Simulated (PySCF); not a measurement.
**PbS: bond curves at several levels of theory**

Aim: find the lowest electronic state of PbS, scan its bond at several levels of theory, and get bond length, wavenumber and dissociation energy from each curve.

The runs use PySCF 2.14.0; Pb def2-SVPD with ECP60, S def2-SVPD, scalar-relativistic core potentials.

## Step 1: Input

A driver script around PySCF takes these settings:

| Property | Result |
| --- | --- |
| atoms | Pb, S |
| charge | 0 |
| basis | Pb def2-SVPD with ECP60, S def2-SVPD |
| Hamiltonian | scalar-relativistic core potentials |
| basis functions | 59 |
| electrons treated | 38 |
| masses in u | 207.9766, 31.9721 |
| levels | PBE0, PBE, r²SCAN, PBEsol, TPSS, B2PLYP, HSE06, HF, MP2, SCS-MP2, CCSD, CCSD(T) |
| grid | 80 radial by 434 angular points |
| occupations | held fixed by the projection of orbital angular momentum |
| dissociation limit | Pb + S, each in its ground configuration |
| starting distance in angstrom | 2.380 |
| values of 2S to try | 0, 2, 4 |

Started as:

```sh
$ OMP_NUM_THREADS=1 python dia.py task.json out
```

After this run come: PBE0 along the bond; Excited determinants; PBE; r²SCAN (meta-GGA); PBEsol (GGA); TPSS (meta-GGA); B2PLYP; HSE06; RHF; Adding correlation.

What does the calculation give? Wanted: for each run, Re; ωe; De; μ.

As calculated:

Lowest PBE0 solution found, without spin–orbit coupling: ¹Σ⁺ (singlet), closed shell. State 2 has its PBE0 minimum 1.89 eV higher. State 3 has its PBE0 minimum 4.50 eV higher. The other levels ran on the lowest alone.

```csv
level,Re (Å),ωe (cm⁻¹),De (eV),μ (D)
RHF,2.298,470,2.01,-5.24
RHF-MP2,2.341,426,4.35,n/a
RHF-SCS-MP2,2.342,427,4.18,n/a
RHF-CCSD,2.333,435,3.84,n/a
RHF-CCSD(T),2.356,409,4.17,n/a
PBE,2.348,416,4.94,-4.18
PBEsol,2.331,426,5.23,-4.02
TPSS,2.343,421,4.82,-4.35
r²SCAN,2.328,434,4.62,-4.31
PBE0,2.316,443,4.51,-4.45
HSE06,2.320,440,4.55,-4.41
B2PLYP,2.347,414,4.51,-4.95
measured,2.286863,429.4,n/a,n/a
```

De is counted to Pb + S in their ground configurations. A positive dipole means Pb(−)S(+).

Measured values: Huber and Herzberg, Constants of Diatomic Molecules, 1979.

Differences from the measured constants:

| level | Re (mÅ) | ωe (%) |
| --- | --- | --- |
| RHF | +11 | +9.4 |
| RHF-MP2 | +55 | -0.8 |
| RHF-SCS-MP2 | +55 | -0.6 |
| RHF-CCSD | +46 | +1.3 |
| RHF-CCSD(T) | +70 | -4.8 |
| PBE | +61 | -3.2 |
| PBEsol | +44 | -0.8 |
| TPSS | +56 | -2.1 |
| r²SCAN | +41 | +1.0 |
| PBE0 | +29 | +3.2 |
| HSE06 | +33 | +2.4 |
| B2PLYP | +61 | -3.6 |

What this shows: Against the measured constants, the bond length is nearest at RHF (+11 mÅ) and farthest at RHF-CCSD(T) (+70 mÅ); the wavenumber is nearest at RHF-SCS-MP2 (-0.6 %) and farthest at RHF (+9.4 %). In a basis this small the correlated methods are far from their limit, so the ranking is that of method and basis together. Among the levels with a De in the table, it runs from 2.01 eV (RHF) to 5.23 eV (PBEsol).

Correlated steps freeze 9 core orbitals. These are scalar-relativistic numbers at best; spin–orbit coupling would shift them, the dissociation energy most. B2PLYP dipoles, levels and charges come from its SCF part alone. T1 is 0.026 near the minimum (highest on the curve 0.052), which may point to more than one leading configuration.

**Sources of the measured values.**

Huber and Herzberg, Constants of Diatomic Molecules, 1979 reports, for the gas: bond length Re 2.28686 Å; harmonic wavenumber ωe 429.4 cm⁻¹.
